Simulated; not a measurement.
# C₆H₈BN: reading failed and doubtful runs

3 inputs were typed for C₆H₈BN. Each is run as it stands; the log then has to tell whether the result can be used.

Method: the settings change from run to run; program: unnamed code, Gaussian basis.

1 further run of the same task is left out (it didn't finish). Runs told in other sessions of the task aren't counted.

### 1 The geometry

The geometry comes from an earlier relaxation with PBE0-D4 in a triple-zeta def2 set; it is a stationary point, not always the lowest conformer.

16 atoms, charge 0, spin multiplicity 1.

Atoms are counted from 1 here; the program's logs count them from 0.

Bond lengths: B1–N2 1.394 Å, B1–H9 1.195 Å, B1–H10 1.193 Å, N2–C3 1.404 Å, N2–H11 1.009 Å, C3–C4 1.392 Å, C3–C8 1.392 Å, C4–C5 1.384 Å, C4–H12 1.082 Å, C5–C6 1.388 Å, C5–H13 1.084 Å, C6–C7 1.386 Å, C6–H14 1.083 Å, C7–C8 1.385 Å, C7–H15 1.084 Å, C8–H16 1.086 Å. Angles: N2–B1–H9 117.3°, N2–B1–H10 120.9°, H9–B1–H10 121.7°, B1–N2–C3 130.7°, B1–N2–H11 117.3°, C3–N2–H11 112.0°, N2–C3–C4 122.1°, N2–C3–C8 118.9°, C4–C3–C8 119.0°, C3–C4–C5 120.0°, C3–C4–H12 119.8°, C5–C4–H12 120.2°, C4–C5–C6 120.9°, C4–C5–H13 119.1°, C6–C5–H13 119.9°, C5–C6–C7 119.1°, C5–C6–H14 120.4°, C7–C6–H14 120.5° and more.

### 2 Try 1

File in.yaml:

```yaml
crystal:
  periodic: [false, false, false]
  atoms:
    - {symbol: B, position_ang: [2.426685, -0.153816, 1.561337]}
    - {symbol: N, position_ang: [1.076578, -0.471729, 1.422949]}
    - {symbol: C, position_ang: [0.165689, -0.171009, 0.397536]}
    - {symbol: C, position_ang: [0.534986, 0.554559, -0.732082]}
    - {symbol: C, position_ang: [-0.399111, 0.826118, -1.716180]}
    - {symbol: C, position_ang: [-1.709674, 0.384494, -1.597457]}
    - {symbol: C, position_ang: [-2.078524, -0.337741, -0.473966]}
    - {symbol: C, position_ang: [-1.149202, -0.613246, 0.515171]}
    - {symbol: H, position_ang: [2.981449, -0.534454, 2.549140]}
    - {symbol: H, position_ang: [2.998630, 0.472993, 0.722302]}
    - {symbol: H, position_ang: [0.648111, -1.005619, 2.164440]}
    - {symbol: H, position_ang: [1.553382, 0.904345, -0.837071]}
    - {symbol: H, position_ang: [-0.096087, 1.392188, -2.589742]}
    - {symbol: H, position_ang: [-2.434187, 0.601643, -2.372927]}
    - {symbol: H, position_ang: [-3.097053, -0.691536, -0.362476]}
    - {symbol: H, position_ang: [-1.444575, -1.179687, 1.393323]}
basis:
  gaussian: {orbitals: cc-pVTZ-DK, nuclear_model: gaussian}
hamiltonian: {xc: {name: M06-2X}}
accuracy: high
scf: {lower_state_search: off}
```

Run with:

```sh
dft run in.yaml --threads 4 --pin off --events-out ev --progress --plain --max-ram 11315MiB
```

Log:

```text
Error: YAML parse error: error: line 22 column 19: hamiltonian.xc: no functional is named "M06-2X"; the names, which are not case-sensitive, are SVWN5, SPW92, PBE, PBE0, PBEsol, revPBE, revPBE0, RPBE, rPW86-PBE, HSE06, wPBEh, LC-wPBE, HISS, HF, BLYP, B3LYP, B3LYP5, BHLYP, CAM-B3LYP, r2SCAN, r2SCANh, r2SCAN0, r2SCAN50, B97, wB97, wB97X, wB97X-V, B97M-V, wB97M-V, B2PLYP, B2GP-PLYP, PBE0-DH, PBE-QIDH
  --> <input>:22:19
   |
20 | basis:
21 |   gaussian: {orbitals: cc-pVTZ-DK, nuclear_model: gaussian}
22 | hamiltonian: {xc: {name: M06-2X}}
   |                   ^ hamiltonian.xc: no functional is named "M06-2X"; the names, which are not case-sensitive, are SVWN5, SPW92, PBE, PBE0, PBEsol, revPBE, revPBE0, RPBE, rPW86-PBE, HSE06, wPBEh, LC-wPBE, HISS, HF, BLYP, B3LYP, B3LYP5, BHLYP, CAM-B3LYP, r2SCAN, r2SCANh, r2SCAN0, r2SCAN50, B97, wB97, wB97X, wB97X-V, B97M-V, wB97M-V, B2PLYP, B2GP-PLYP, PBE0-DH, PBE-QIDH
23 | accuracy: high
24 | scf: {lower_state_search: off}
   |
```

Run time: 0.05 s. Hardware: 4 threads of Arm Neoverse V2, shared host.

What is wrong: Refused before any calculation. The method's name isn't one that the program takes here. Cure: name a functional that the program knows.

### 3 Try 2

File in.yaml:

```yaml
crystal:
  periodic: [false, false, false]
  atoms:
    - {symbol: B, position_ang: [2.426685, -0.153816, 1.561337]}
    - {symbol: N, position_ang: [1.076578, -0.471729, 1.422949]}
    - {symbol: C, position_ang: [0.165689, -0.171009, 0.397536]}
    - {symbol: C, position_ang: [0.534986, 0.554559, -0.732082]}
    - {symbol: C, position_ang: [-0.399111, 0.826118, -1.716180]}
    - {symbol: C, position_ang: [-1.709674, 0.384494, -1.597457]}
    - {symbol: C, position_ang: [-2.078524, -0.337741, -0.473966]}
    - {symbol: C, position_ang: [-1.149202, -0.613246, 0.515171]}
    - {symbol: H, position_ang: [2.981449, -0.534454, 2.549140]}
    - {symbol: H, position_ang: [2.998630, 0.472993, 0.722302]}
    - {symbol: H, position_ang: [0.648111, -1.005619, 2.164440]}
    - {symbol: H, position_ang: [1.553382, 0.904345, -0.837071]}
    - {symbol: H, position_ang: [-0.096087, 1.392188, -2.589742]}
    - {symbol: H, position_ang: [-2.434187, 0.601643, -2.372927]}
    - {symbol: H, position_ang: [-3.097053, -0.691536, -0.362476]}
    - {symbol: H, position_ang: [-1.444575, -1.179687, 1.393323]}
basis:
  gaussian: {orbitals: def2-mTZVP}
hamiltonian: {xc: {name: HF}}
correlation: {active_space: {window: {electrons: 6, orbitals: 2}}}
output: {forces: true}
```

Launched as before.

Log:

```text
Functional definition: HF
  name "HF"
  cite "Fock, Z. Phys. 61, 126 (1930) doi:10.1007/BF01340294"
  parent pbe
  exchange = exact_x
  correlation = 0
1673 factors; integrals over basis functions are off by at most 9.5e-4 eV
mean field evaluation 1: about -8460.2318 eV, gradient 4.3e1 eV
mean field evaluation 2: about -8460.5859 eV, gradient 4.3e1 eV
mean field evaluation 4: about -8465.7498 eV, gradient 4.7e0 eV
mean field evaluation 8: about -8465.8160 eV, gradient 2.4e-1 eV
mean field -8465.81620479 eV, -311.1130071899 hartree, gradient 1.9e-6 eV, S^2 0.000000; 0 other end points of the search recorded, 0 dependent functions left out
reference -8465.81620479 eV, -311.1130071899 hartree; 28, 28 occupied and 148, 148 virtual orbitals, 1673 factors
Error: 6 electrons in 2 orbitals form no window around the highest filled level of the reference
```

Wall time 1.3 s (4 threads of Arm Neoverse V2, shared host).

**Diagnosis.** It ended in an error. The active space doesn't fit the electrons. To mend it, choose a window whose electrons and orbitals fit the reference.

### 4 Try 3

File in.yaml:

```yaml
crystal:
  periodic: [false, false, false]
  atoms:
    - {symbol: B, position_ang: [2.512522, -0.183066, 1.580506]}
    - {symbol: N, position_ang: [1.182747, -0.444218, 1.426443]}
    - {symbol: C, position_ang: [0.158395, -0.029734, 0.342092]}
    - {symbol: C, position_ang: [0.668095, 0.418188, -0.747268]}
    - {symbol: C, position_ang: [-0.321048, 0.715083, -1.741682]}
    - {symbol: C, position_ang: [-1.800335, 0.428520, -1.554276]}
    - {symbol: C, position_ang: [-2.089235, -0.257605, -0.465952]}
    - {symbol: C, position_ang: [-1.099617, -0.622420, 0.481821]}
    - {symbol: H, position_ang: [2.825422, -0.542704, 2.510966]}
    - {symbol: H, position_ang: [3.136436, 0.492058, 0.678382]}
    - {symbol: H, position_ang: [0.648116, -1.101629, 2.109878]}
    - {symbol: H, position_ang: [1.513142, 0.873555, -0.984828]}
    - {symbol: H, position_ang: [-0.155767, 1.348029, -2.755906]}
    - {symbol: H, position_ang: [-2.478943, 0.646359, -2.372840]}
    - {symbol: H, position_ang: [-2.933545, -0.627027, -0.351505]}
    - {symbol: H, position_ang: [-1.384467, -1.267513, 1.429569]}
basis:
  gaussian: {orbitals: x2c-TZVPPall}
hamiltonian: {xc: {name: B97M-V}}
kpoints: {mp_grid: {grid: [2, 2, 2]}}
```

The command is unchanged.

Log:

```text
Error: invalid value for `basis.gaussian`: such a run doesn't read kpoints; remove what it names
```

Wall time 0.05 s (4 threads of Arm Neoverse V2, shared host).

Diagnosis: Refused before any calculation. The input holds a key that doesn't belong there. Its coordinates are also moved off the relaxed structure (shortest distance 0.93 Å, against 1.01 Å), and have to be restored too. 

### 5 How the tries ended

```
try                level                ended                                                    cause    time
  1    M06-2X/cc-pVTZ-DK              refused  the method's name isn't one that the program takes here  0.05 s
  2        HF/def2-mTZVP  stopped by an error               the active space doesn't fit the electrons   1.3 s
  3  B97M-V/x2c-TZVPPall              refused          the input holds a key that doesn't belong there  0.05 s
```

In words: 2 refused, 1 stopped by an error. A refusal costs next to no computing time.
